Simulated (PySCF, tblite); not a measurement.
**acenaphthene (C12H10): geometry, infrared bands, NMR shifts, spin-spin couplings and electronic excitations**

What infrared bands, NMR shifts, spin-spin couplings and electronic excitations should acenaphthene (C12H10) (`c1cc2c3c(cccc3c1)CC2`) show?

The runs use tblite 0.8.0 and PySCF 2.14.0, with density-fitted response routines of our own; the level of theory stands in each step. All values are computed, except where a source is named. Atoms are numbered from 0 throughout.

## Step 1: The molecule as given

22 atoms, charge 0, multiplicity 1; geometry from: force field or distance geometry start.

Bonds of the start (Å): C0–C1 1.39, C1–C2 1.39, C2–C3 1.38, C3–C4 1.37, C4–C5 1.39, C5–C6 1.40, C6–C7 1.40, C7–C8 1.42, C8–C9 1.41, C4–C10 1.50, C10–C11 1.55, C9–C0 1.41, C11–C2 1.49, C8–C3 1.39, C0–H12 1.09, C1–H13 1.09, C5–H14 1.09, C6–H15 1.09, C7–H16 1.09, C9–H17 1.08, C10–H18 1.09, C10–H19 1.11, C11–H20 1.09, C11–H21 1.09.

## Step 2: Optimising the geometry with GFN2-xTB

What the job is given:

```
{"job": {"kind": "relax", "xc": "GFN2-xTB", "basis": "xTB"}, "charge": 0, "multiplicity": 1}
C     -2.181600    -1.650200    -0.303600
C     -0.896400    -2.178200    -0.285900
C      0.189900    -1.323500    -0.119800
C     -0.055000     0.032400    -0.011100
C      1.122700     0.708800     0.146700
C      1.087300     2.087600     0.273100
C     -0.151900     2.742400     0.260300
C     -1.346500     2.019500     0.121300
C     -1.313900     0.611500    -0.020400
C     -2.413900    -0.261900    -0.172600
C      2.295800    -0.223500     0.116600
C      1.645300    -1.623700    -0.060800
H     -3.046700    -2.312100    -0.412300
H     -0.733300    -3.253500    -0.376800
H      2.005200     2.667700     0.391700
H     -0.194900     3.822200     0.382500
H     -2.300900     2.546500     0.114600
H     -3.425600     0.121400    -0.200900
H      2.967800     0.009900    -0.711300
H      2.863600    -0.170000     1.064100
H      1.990100    -2.085900    -0.984200
H      1.882500    -2.268100     0.788000
```

On the command line:

```console
$ OMP_NUM_THREADS=2 python probes_run.py task.json out
```

This one command runs all jobs of the session in turn.

**Question.** This job is followed by: GFN2-xTB harmonic vibrations, gas phase; PBE0-D3(BJ)/def2-SVP geometry optimisation, gas phase; GIAO PBE0/pcSseg-1 NMR shielding, non-relativistic, gas phase; B3LYP/pcJ-1 indirect spin-spin coupling, non-relativistic, gas phase; TDDFT wB97X-D/def2-SVPD, vertical, gas phase, core orbitals frozen in the response; GIAO wB97X-D/pcSseg-1 NMR shielding, non-relativistic, gas phase. What will the session give for the following? strongest single infrared mode (GFN2-xTB); zero-point energy (GFN2-xTB); point group; rotational constants (main isotopes); 13C shifts against TMS (PBE0/pcSseg-1, means over atoms taken as alike); 1H shifts against TMS (PBE0/pcSseg-1, means over atoms taken as alike); largest coupling of the table (B3LYP/pcJ-1); lowest singlet (wB97X-D/def2-SVPD); brightest single state of those computed; lowest triplet; range of the shift of C8.

**Answer**, as computed:

| quantity | value |
| --- | --- |
| strongest single infrared mode (GFN2-xTB) | 3082 cm⁻¹, 143 km/mol |
| zero-point energy (GFN2-xTB) | 111.5 kcal/mol |
| point group | C2 |
| rotational constants (main isotopes) | 1.41, 1.20, 0.65 GHz |
| 13C shifts against TMS (PBE0/pcSseg-1, means over atoms taken as alike) | 151.4, 142.5, 135.2, 133.6, 127.7, 124.3, 32.9 ppm |
| 1H shifts against TMS (PBE0/pcSseg-1, means over atoms taken as alike) | 7.71, 7.64, 7.45, 3.38 ppm |
| largest coupling of the table (B3LYP/pcJ-1) | 1J(C,H) C7–H16, 166.3 Hz (mean over like pairs) |
| lowest singlet (wB97X-D/def2-SVPD) | 4.52 eV (274 nm), f = 0.111 |
| brightest single state of those computed | state 3, 5.96 eV, f = 0.997 |
| lowest triplet | 3.06 eV |
| range of the shift of C8 | 135.2 to 137.0 ppm |

The optimisation took 17 steps and gained 0.190 eV; among the close pairs (by a distance rule), C0–C9 changed most, from 1.414 to 1.372 Å (GFN2-xTB). No mode is imaginary among the 60: a minimum at this level. GFN2-xTB is a fitted tight-binding method: band positions and strengths are rough. Its intensities can rank the bands wrongly. The start of the PBE0/def2-SVP relaxation was shaken at random by about 0.01 Å, so part of the energy gained, and of the first lengths quoted, undoes that. The optimisation took 6 steps and gained 0.211 eV; among the close pairs (by a distance rule), C0–C1 changed most, from 1.377 to 1.420 Å (PBE0/def2-SVP). No frequency check was run at this level, so the end point may be a saddle. At PBE0/pcSseg-1: Shielding is most anisotropic at C0, C6 (span 230 ppm, paramagnetic term -204 ppm). NICS(1)zz of -28 ppm above the planar ring from C0 marks a diatropic (aromatic) ring current. NICS(1)zz of -28 ppm above the planar ring from C3 marks a diatropic (aromatic) ring current. Of the pairs tabulated at B3LYP/pcJ-1, C7–H16 (mean over like pairs) couples most strongly (166.3 Hz; Fermi contact 165.1 Hz). Couplings across rotatable bonds belong to this one conformer; where others are populated, the observed values are averages. The lowest singlet, at 4.52 eV, is HOMO→LUMO 0.94 and is bright; of the 10 states computed, the strongest absorption comes from state 3 at 5.96 eV. The lowest triplet lies 1.46 eV below the lowest singlet (triplets in Tamm-Dancoff, singlets in full TDDFT). The dipole moment, 0.98 D, compares with 0.26 D measured (one conformer here). Across the 2 runs the shift of C8 moves most, between 135.2 (PBE0/pcSseg-1) and 137.0 ppm (wB97X-D/pcSseg-1). The conformer search found further structures of the same energy, which may be mirror or relabelled copies of this one.

**Sources of the measured values.**

From Muller, Mokrushina, Arlt, J. Chem. Eng. Data 57 (2012) 1231, supporting information: dipole moment (phase not stated) 0.255 D.

Wall time of the runs with 22 atoms in the input: PBE0/pcSseg-1 NMR shielding in PySCF, 61 s; wB97X-D/pcSseg-1 NMR shielding in PySCF, 64 s; TDDFT wB97X-D/def2-SVPD in PySCF, 98 s; B3LYP/pcJ-1 indirect spin-spin coupling in PySCF, 2 min; PBE0-D3(BJ)/def2-SVP geometry optimisation in PySCF, 2.5 min. They ran on 2 threads of Intel Xeon Platinum 8488C. Each time covers all that its run computed. The hosts were shared, so the times are rough.
